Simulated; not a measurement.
# Ta3Sb: elastic constants, part 3 of 4

This session takes Ta3Sb and sets out to find the equilibrium cell, tighten the relaxation for response calculations and get the elastic tensor.

DFT PBE, scalar-relativistic, plane waves, PAW.

### Step 4. Relaxing to 0.001 eV/Å, with the smearing for a metal

Response functions are second derivatives at a minimum, so forces and stress are first brought close to zero on the mesh and occupations that the response runs use.

File input.yaml:

```yaml
crystal:
  lattice:
    - [5.2976735645, 0.0, 0.0]
    - [0.0, 5.2976735645, 0.0]
    - [0.0, 0.0, 5.2976735645]
  atoms:
    - { symbol: Ta, position: [0.25, 0.0, 0.5] }
    - { symbol: Ta, position: [0.5, 0.75, 0.0] }
    - { symbol: Ta, position: [0.75, 0.0, 0.5] }
    - { symbol: Ta, position: [0.5, 0.25, 0.0] }
    - { symbol: Ta, position: [0.0, 0.5, 0.75] }
    - { symbol: Ta, position: [0.0, 0.5, 0.25] }
    - { symbol: Sb, position: [0.0, 0.0, 0.0] }
    - { symbol: Sb, position: [0.5, 0.5, 0.5] }
basis:
  ecutwfc: 420
kpoints:
  mp_grid: { grid: [8, 8, 8] }
hamiltonian:
  xc: pbe
scf:
  occupations: { method: fermi_dirac, width: 0.15 }
output:
  forces: true
  stress: true
  eigenvalues: true
relax:
  adjacent_minimum: "off"
  f_tol: 0.001
  max_steps: 60
  cell: { stress_tol: 0.01 }
```

On the command line:

```
$ dft run input.yaml --threads 4 --pin off --max-ram 10240MiB --backend cpu --events-out ev --progress --plain --runs-dir out
```

The program printed:

```text
Warning: RAYON_NUM_THREADS=4 ignored (pool sized by the plan → 4); use --threads N
band count auto-derived: 66 (N_el = 108.0; filled up to band 54; 65 by the electrons, moments and atoms)
Engine: dft, x86_64-unknown-linux-gnu
Pseudopotentials: kind: paw
Pseudopotential: Ta, paw, valence charge 13, recommended cutoff 420 eV (normal), Ta.paw
Pseudopotential: Sb, paw, valence charge 15, recommended cutoff 420 eV (normal), Sb.paw
Functional definition: PBE
  parameter kappa = 0.804
  parameter beta = 0.06672455060314922
  exchange = pbe_x(kappa = kappa, mu = beta*pi^2/3)
  correlation = pbe_c(beta = beta)
Crystal: 8 atoms, lattice volume = 148.681 Å³
Basis set: ecut = 420 eV, 2945 PW (Γ), exchange–correlation on 72×72×72 points (8 copies of the dense FFT grid, shifted against one another)
Bands: 66, of which v1, the nominal top of the filled ones, is band 54 counted from 1 (53 counted from 0)
Symmetry: 48 space group operations
Space group: Pm-3n (ITA 223), of the structure as read, at distance tolerance 5.3e-5 Å
k-points: 35 of 512
Non-local potential: Ta, projectors of the file, l = 0: 3, l = 1: 2, l = 2: 2, l = 3: 1
Non-local potential: Sb, projectors of the file, l = 0: 2, l = 1: 2, l = 2: 2, l = 3: 2
PAW form: soft (Blöchl's): semilocal exchange-correlation on the pseudo side does not see the compensation charge
PAW one-centre angular grid: Ta, 590 points (default); XC on 64 Gauss nodes
PAW one-centre angular grid: Sb, 590 points (default); XC on 64 Gauss nodes
Initial density: superposition of atomic densities (neutral atoms: chi_scale 0, normalization atom), corrected by the library's trained network
Initial wavefunctions: pseudopotential atomic-orbital guess
Functional: x = pbe(κ = 0.804, μ = 0.2195149727645171), c = pbe(β = 0.06672455060314922)
SCF iter   1: F=—  HF=-72563.383696 eV  |F-HF|=—  |Δ(HF+E_count)|=         —  Δρ=3.80e-3  dr2=2.16e-2  ethr=1.77e-3  ⟨swp⟩=5.9  Hψ=8981  notcnv=0
preconditioner: auto → Kerker (q_TF=auto, 2.587 Å⁻¹)  [metal: Δε(μ)=0.009 eV  Ē_g=5.847 eV  σ=0.150 eV  W_gap=0.02  n_scr=32 (ndim 8)  ℏωp=19.3 eV  f_vac=0.000  D(μ)=3.57/eV (n_scr^D=26)]
SCF iter   2: F=—  HF=-72563.379744 eV  |F-HF|=—  |Δ(HF+E_count)|=   3.95e-3  Δρ=2.38e-3  dr2=8.96e-3  ethr=2.00e-5  ⟨swp⟩=1.5  Hψ=2679  notcnv=0
SCF iter   3: F=—  HF=-72563.377058 eV  |F-HF|=—  |Δ(HF+E_count)|=   2.69e-3  Δρ=2.70e-4  dr2=8.17e-5  ethr=8.30e-6  ⟨swp⟩=2.0  Hψ=2980  notcnv=0
SCF iter   4: F=—  HF=-72563.377128 eV  |F-HF|=—  |Δ(HF+E_count)|=   6.94e-5  Δρ=9.75e-5  dr2=9.02e-6  ethr=7.56e-8  ⟨swp⟩=3.0  Hψ=4675  notcnv=0
SCF iter   5: F=—  HF=-72563.377127 eV  |F-HF|=—  |Δ(HF+E_count)|=   7.53e-7  Δρ=1.30e-5  dr2=1.53e-7  ethr=8.36e-9  ⟨swp⟩=2.0  Hψ=2947  notcnv=0
SCF iter   6: F=-72563.377127 eV  HF=-72563.377127 eV  |F-HF|=4.51e-10  |Δ(HF+E_count)|=   2.13e-8  Δρ=3.59e-6  dr2=9.15e-9  ethr=9.26e-11  ⟨swp⟩=7.0  Hψ=8578  notcnv=0
SCF 1 converged in 6 iterations: F = -72563.377127 eV  dr2 = 9.15e-9
relax step   1: F+E_penalty+E_count = -72563.37712687 eV  Δ(F+E_penalty+E_count) = +0.000e0 eV  max|allowed force component| = 8.095e-18 eV/Å  Δτ_max = 0.0000 Å  P = +0.183 GPa  Ω = 148.681 Å³  (6 SCF iters, dr2 threshold 1.00e-7 eV, accepted)
Crystal: 8 atoms, lattice volume = 149.329 Å³
Initial density: handed on by an earlier stage of this run
Initial wavefunctions: those handed on with the density
iter 1 solved again at ethr=1.86e-7 eV; its pass at ethr=3.10e-3 eV (dr2=2.01e-4 eV) is discarded
SCF iter   1: F=—  HF=-72563.376027 eV  |F-HF|=—  |Δ(HF+E_count)|=         —  Δρ=2.92e-4  dr2=3.17e-4  ethr=1.86e-7  ⟨swp⟩=3.6  Hψ=11637  notcnv=0
preconditioner: auto → Kerker (q_TF=auto, 2.585 Å⁻¹)  [metal: Δε(μ)=0.029 eV  Ē_g=5.830 eV  σ=0.150 eV  W_gap=0.05  n_scr=32 (ndim 8)  ℏωp=19.2 eV  f_vac=0.000  D(μ)=3.63/eV (n_scr^D=26)]
SCF iter   2: F=—  HF=-72563.375968 eV  |F-HF|=—  |Δ(HF+E_count)|=   5.90e-5  Δρ=1.71e-4  dr2=1.12e-4  ethr=1.86e-7  ⟨swp⟩=2.0  Hψ=2798  notcnv=0
SCF iter   3: F=—  HF=-72563.375925 eV  |F-HF|=—  |Δ(HF+E_count)|=   4.27e-5  Δρ=2.55e-5  dr2=2.08e-6  ethr=1.03e-7  ⟨swp⟩=2.0  Hψ=3000  notcnv=0
SCF iter   4: F=—  HF=-72563.375989 eV  |F-HF|=—  |Δ(HF+E_count)|=   6.36e-5  Δρ=7.19e-6  dr2=8.21e-8  ethr=7.75e-11  ⟨swp⟩=5.3  Hψ=11368  notcnv=0
SCF iter   5: F=-72563.375989 eV  HF=-72563.375989 eV  |F-HF|=9.75e-10  |Δ(HF+E_count)|=   3.86e-8  Δρ=1.27e-6  dr2=2.65e-9  ethr=7.60e-11  ⟨swp⟩=2.0  Hψ=7404  notcnv=0
SCF 2 converged in 5 iterations: F = -72563.375989 eV  dr2 = 2.65e-9
relax step   2: F+E_penalty+E_count = -72563.37598874 eV  Δ(F+E_penalty+E_count) = +1.138e-3 eV  max|allowed force component| = 1.431e-17 eV/Å  Δτ_max = 0.0000 Å  P = -0.618 GPa  Ω = 149.329 Å³  energy of the carried Pulay correction = -2.515e-4 eV  (5 SCF iters, dr2 threshold 8.37e-8 eV, rejected (line search))
Crystal: 8 atoms, lattice volume = 148.828 Å³
iter 1 solved again at ethr=1.09e-7 eV; its pass at ethr=3.10e-3 eV (dr2=1.17e-4 eV) is discarded
SCF iter   1: F=—  HF=-72563.377141 eV  |F-HF|=—  |Δ(HF+E_count)|=         —  Δρ=2.24e-4  dr2=1.86e-4  ethr=1.09e-7  ⟨swp⟩=3.5  Hψ=11475  notcnv=0
preconditioner: auto → Kerker (q_TF=auto, 2.586 Å⁻¹)  [metal: Δε(μ)=0.027 eV  Ē_g=5.844 eV  σ=0.150 eV  W_gap=0.04  n_scr=32 (ndim 8)  ℏωp=19.3 eV  f_vac=0.000  D(μ)=3.61/eV (n_scr^D=26)]
SCF iter   2: F=—  HF=-72563.377107 eV  |F-HF|=—  |Δ(HF+E_count)|=   3.40e-5  Δρ=1.31e-4  dr2=6.59e-5  ethr=1.09e-7  ⟨swp⟩=2.0  Hψ=2812  notcnv=0
SCF iter   3: F=—  HF=-72563.377154 eV  |F-HF|=—  |Δ(HF+E_count)|=   4.70e-5  Δρ=1.95e-5  dr2=1.21e-6  ethr=6.10e-8  ⟨swp⟩=2.0  Hψ=3002  notcnv=0
SCF iter   4: F=—  HF=-72563.377153 eV  |F-HF|=—  |Δ(HF+E_count)|=   9.16e-7  Δρ=5.31e-6  dr2=4.50e-8  ethr=1.12e-9  ⟨swp⟩=2.1  Hψ=3194  notcnv=0
SCF iter   5: F=—  HF=-72563.377153 eV  |F-HF|=—  |Δ(HF+E_count)|=   2.25e-8  Δρ=1.05e-6  dr2=1.98e-9  ethr=4.17e-11  ⟨swp⟩=2.0  Hψ=3056  notcnv=0
SCF iter   6: F=—  HF=-72563.377153 eV  |F-HF|=—  |Δ(HF+E_count)|=  5.82e-10  Δρ=2.08e-7  dr2=5.29e-11  ethr=1.83e-12  ⟨swp⟩=2.0  Hψ=3414  notcnv=0
SCF iter   7: F=-72563.377153 eV  HF=-72563.377153 eV  |F-HF|=4.37e-11  |Δ(HF+E_count)|=  5.82e-11  Δρ=3.89e-8  dr2=1.80e-12  ethr=1.00e-12  ⟨swp⟩=6.2  Hψ=9935  notcnv=0
SCF 3 converged in 7 iterations: F = -72563.377153 eV  dr2 = 1.80e-12
relax step   3: F+E_penalty+E_count = -72563.37715312 eV  Δ(F+E_penalty+E_count) = -2.626e-5 eV  max|allowed force component| = 1.634e-17 eV/Å  Δτ_max = 0.0000 Å  P = -0.001 GPa  Ω = 148.828 Å³  energy of the carried Pulay correction = -5.732e-5 eV  (7 SCF iters, accepted)
Initial wavefunctions: pseudopotential atomic-orbital guess (no wavefunctions were taken with the density)
iter 1 solved again at ethr=1.82e-8 eV; its pass at ethr=3.10e-3 eV (dr2=1.97e-5 eV) is discarded
SCF iter   1: F=—  HF=-72563.377141 eV  |F-HF|=—  |Δ(HF+E_count)|=         —  Δρ=1.82e-6  dr2=5.79e-10  ethr=1.82e-8  ⟨swp⟩=4.2  Hψ=16120  notcnv=0
eigensolver tolerance schedule: the retry pair's looser diagonalisation over-reported the residual by 33991.80 of it (diagonalisation noise at 0.25 of the residual, at the tolerance the schedule requests for it); recorded, not acted on — ethr = c·dr2/N_el stays at c = 1.0e-1
preconditioner: auto → Kerker (q_TF=auto, 2.586 Å⁻¹)  [metal: Δε(μ)=0.024 eV  Ē_g=5.846 eV  σ=0.150 eV  W_gap=0.04  n_scr=32 (ndim 8)  ℏωp=19.3 eV  f_vac=0.000  D(μ)=3.61/eV (n_scr^D=26)]
SCF iter   2: F=—  HF=-72563.377212 eV  |F-HF|=—  |Δ(HF+E_count)|=   7.07e-5  Δρ=1.16e-6  dr2=2.73e-10  ethr=1.00e-12  ⟨swp⟩=3.8  Hψ=5304  notcnv=0
SCF iter   3: F=—  HF=-72563.377212 eV  |F-HF|=—  |Δ(HF+E_count)|=  2.18e-10  Δρ=4.02e-7  dr2=3.43e-11  ethr=1.00e-12  ⟨swp⟩=1.0  Hψ=2310  notcnv=0
SCF iter   4: F=-72563.377212 eV  HF=-72563.377212 eV  |F-HF|=1.46e-11  |Δ(HF+E_count)|=  5.82e-11  Δρ=2.23e-8  dr2=5.20e-13  ethr=1.00e-12  ⟨swp⟩=6.7  Hψ=10529  notcnv=0
SCF 4 converged in 4 iterations: F = -72563.377212 eV  dr2 = 5.20e-13
relax step   4: F+E_penalty+E_count = -72563.37721165 eV  Δ(F+E_penalty+E_count) = -5.852e-5 eV  max|allowed force component| = 1.576e-17 eV/Å  Δτ_max = 0.0000 Å  P = -0.001 GPa  Ω = 148.828 Å³  stress off target by 8.30e-4 GPa  SCF on the basis re-selected at this cell (its energy is not comparable with the rows above)  (4 SCF iters)
basis re-selected at this cell: Δ(F+E_penalty+E_count) = -5.852e-5 eV, ΔP = +0.000 GPa vs the last step (what re-selecting the basis moved, of the pressure what is left beyond the Pulay correction that the steps carried, after the strain that the cell walked since its last selection, with what the two solves' SCF thresholds leave and, on support functions, any second-order correction that the steps lacked; it is no measure of the basis error at this ecutwfc). This SCF's stress stands 8.30e-4 GPa from its target on what of the cell is left free (relax.cell.stress_tol is 1.00e-2 GPa) and its largest allowed force component is 1.58e-17 eV/Å (relax.f_tol is 1.00e-3 eV/Å): within both
SCF converged after 4 iterations
Free energy (F): -72563.377212 eV
Harris-Foulkes:  -72563.377212 eV  (|F-HF|=1.46e-11)
Internal energy: -72563.085993 eV  (E = F + TS)
E sigma→0 (E₀):  -72563.231603 eV
Entropy (-TS):   -0.291218 eV (-36.402 meV/atom)
Fermi energy:    18.436490 eV
--- Per-component energies (eV) ---
  E_band       = -778.497532
  E_kinetic    = 2618.905358
  E_local      = -5749.302162  (includes V_loc(G=0)·N_el)
  E_nonlocal   = 820.415003
  E_hartree    = 2318.337231
  E_xc         = -1591.002732
  E_vxc        = -1421.897288  (∫ρ·V_xc dr)
  E_paw        = -59540.150759  (= ΣΔE_a)
  E_vpaw       = -1683.293820  (= ΣTr[D̂ρ^β])
  E_aug_tail   = 0.000887  (compensation charges beyond the density's cutoff)
  E_ewald      = -11440.288819
  E_smearing   = -0.291218  (= −TS)
  E_closure    = -0.000000  (closes the sum)
  Σ components = -72563.377212   (vs F -72563.377212, Δ=0.00e0)
--- Forces (eV/Å), atoms counted from 1 ---
  atom   1  Ta     0.00000000     0.00000000    -0.00000000
  atom   2  Ta     0.00000000    -0.00000000     0.00000000
  atom   3  Ta     0.00000000    -0.00000000     0.00000000
  atom   4  Ta    -0.00000000     0.00000000     0.00000000
  atom   5  Ta     0.00000000     0.00000000     0.00000000
  atom   6  Ta    -0.00000000     0.00000000    -0.00000000
  atom   7  Sb    -0.00000000     0.00000000    -0.00000000
  atom   8  Sb    -0.00000000     0.00000000    -0.00000000
  max |Σ_I F_I| component: 1.50e-17 eV/Å
--- Stress (GPa, compression-positive) ---
       -0.000830       0.000000       0.000000
        0.000000      -0.000830       0.000000
        0.000000       0.000000      -0.000830
  P = ⅓ Tr σ = -0.0008 GPa (-0.008 kbar)
--- Band table (eV; the first three rows and the last of 35) ---
  k-point 0: bands = ["-49.2272", "-49.1985", "-49.1985", "-49.0826", "-49.0826", "-49.0826", "-16.4852", "-16.4852", "-16.3618", "-15.9587", "-15.9587", "-15.9587", "-15.6675", "-15.6675", "-15.6675", "-15.6542", "-15.6542", "-15.6542", "-15.5752", "-15.5752", "-15.5752", "-14.9149", "-14.9149", "-14.9149", "-10.9163", "-10.9163", "-10.9068", "-10.9068", "-10.8928", "-10.8928", "-10.8928", "-10.8914", "-10.8914", "-10.8914", "6.4764", "7.9797", "13.3945", "13.3945", "13.3945", "13.9370", "13.9370", "13.9370", "14.4597", "14.4597", "15.2779", "15.8389", "15.8389", "15.8389", "16.7138", "17.3490", "17.3490", "17.3490", "18.0871", "18.0871", "18.4483", "21.0341", "21.0341", "21.0367", "21.0367", "21.0367", "22.3281", "22.3281", "22.5757", "22.5757", "22.5757", "22.5995"]
  k-point 1: bands = ["-49.2250", "-49.1993", "-49.1952", "-49.0874", "-49.0826", "-49.0826", "-16.4832", "-16.4576", "-16.3415", "-15.9572", "-15.9572", "-15.9455", "-15.6881", "-15.6881", "-15.6656", "-15.6640", "-15.6306", "-15.6306", "-15.5791", "-15.5791", "-15.5787", "-14.9788", "-14.9151", "-14.9151", "-10.9159", "-10.9153", "-10.9070", "-10.9066", "-10.8936", "-10.8936", "-10.8927", "-10.8918", "-10.8918", "-10.8915", "6.5602", "7.9593", "13.2384", "13.4224", "13.4224", "13.4827", "13.9757", "13.9757", "14.5216", "14.7603", "15.5658", "15.8672", "15.8672", "15.9045", "16.7511", "17.3380", "17.3380", "17.3436", "18.0978", "18.0985", "18.6953", "20.5060", "20.9287", "20.9287", "21.1266", "21.1302", "22.0248", "22.1496", "22.1506", "22.3615", "22.3615", "22.4259"]
  k-point 2: bands = ["-49.2200", "-49.2016", "-49.1846", "-49.1008", "-49.0826", "-49.0826", "-16.4772", "-16.4367", "-16.2225", "-15.9538", "-15.9538", "-15.9094", "-15.7062", "-15.7062", "-15.6978", "-15.6541", "-15.6069", "-15.6069", "-15.5888", "-15.5866", "-15.5866", "-15.1578", "-14.9155", "-14.9155", "-10.9149", "-10.9131", "-10.9077", "-10.9064", "-10.8964", "-10.8964", "-10.8926", "-10.8919", "-10.8919", "-10.8917", "6.7940", "7.8865", "12.8134", "12.8496", "13.4722", "13.4722", "14.1016", "14.1016", "14.8517", "15.3562", "15.9580", "15.9580", "15.9581", "16.0488", "16.8544", "17.2455", "17.2455", "17.3189", "18.0218", "18.0423", "19.4356", "19.7265", "20.6917", "20.6917", "21.0637", "21.1536", "21.6779", "21.7106", "21.8365", "21.8766", "21.8766", "22.1809"]
  k-point 34: bands = ["-49.1456", "-49.1456", "-49.1456", "-49.1456", "-49.1456", "-49.1456", "-15.9033", "-15.9033", "-15.8029", "-15.8029", "-15.8029", "-15.8029", "-15.8029", "-15.8029", "-15.6296", "-15.6296", "-15.6296", "-15.6296", "-15.6220", "-15.6220", "-15.6220", "-15.6220", "-15.6220", "-15.6220", "-10.9059", "-10.9059", "-10.9059", "-10.9059", "-10.9003", "-10.9003", "-10.9003", "-10.9003", "-10.9003", "-10.9003", "8.0725", "8.0725", "13.1116", "13.1116", "13.1116", "13.1116", "13.1116", "13.1116", "16.4524", "16.4524", "16.4524", "16.4524", "16.4524", "16.4524", "18.1347", "18.1347", "18.1347", "18.1347", "18.1539", "18.1539", "18.1539", "18.1539", "18.1539", "18.1539", "21.1087", "21.1087", "21.1087", "21.1087", "21.1087", "21.1087", "21.7667", "21.7667"]
--- Relaxed structure (3 steps of the walk, 2 accepted, 1 SCFs on fresh bases) ---
  F+E_penalty+E_count = -72563.37721165 eV   max|allowed force component| = 1.576e-17 eV/Å   (the final SCF, on the basis selected at the relaxed cell)
  cell:  # Å, volume = 148.8285 Å³
    - [5.299423850127438, 4.012354050806741e-35, 1.6049416203226965e-35]
    - [2.407412430484045e-35, 5.299423850127438, 0.0]
    - [-1.6049416203226965e-35, 0.0, 5.299423850127438]
  atoms:
    - { symbol: Ta, position: [0.25, -8.993892087389684e-37, 0.5] }
    - { symbol: Ta, position: [0.5, 0.75, 9.467254828831252e-38] }
    - { symbol: Ta, position: [0.75, 1.727774006261702e-35, 0.5] }
    - { symbol: Ta, position: [0.5, 0.25, 8.520529345948123e-37] }
    - { symbol: Ta, position: [2.6715409720108176e-36, 0.5, 0.75] }
    - { symbol: Ta, position: [4.37564684120044e-36, 0.5, 0.25] }
    - { symbol: Sb, position: [-1.0206884112333687e-36, 6.15371563874031e-37, 9.467254828831248e-38] }
    - { symbol: Sb, position: [0.5, 0.5, 0.5] }
```

Wall time 25 s (4 threads of Intel Xeon Platinum 8488C (Sapphire Rapids), shared host); peak memory 0.77 GiB.

The steps of the relaxation:

| step | E - E(step 1) (eV/cell) | largest force component (eV/Å) | pressure (GPa) | volume (Å³) |
| --- | --- | --- | --- | --- |
| 1 | 0.0000 | 0.0000 | 0.18 | 148.68 |
| 2 | 0.0011 | 0.0000 | -0.62 | 149.33 |
| 3 | 0.0000 | 0.0000 | 0.00 | 148.83 |
| 4 | -0.0001 | 0.0000 | 0.00 | 148.83 |

Step 1 is the start. Step 4 repeats the geometry before it on a plane-wave basis chosen anew for that cell, so its energy need not be comparable with the rows above. Step 2 was tried and not accepted.

|  | before | after | change |
| --- | --- | --- | --- |
| a (Å) | 5.298 | 5.299 | 0.0 % |
| b (Å) | 5.298 | 5.299 | 0.0 % |
| c (Å) | 5.298 | 5.299 | 0.0 % |
| volume (Å³/atom) | 18.59 | 18.60 | +0.1 % |
| shortest distance (Å) | 2.649 | 2.650 | 0.0 % |
| space group (0.01 Å) | Pm-3n | Pm-3n | same |

Forces and stress were held to the start's 48 operations: a distortion of lower symmetry was not tested.

(Continued in part 4 of 4.)
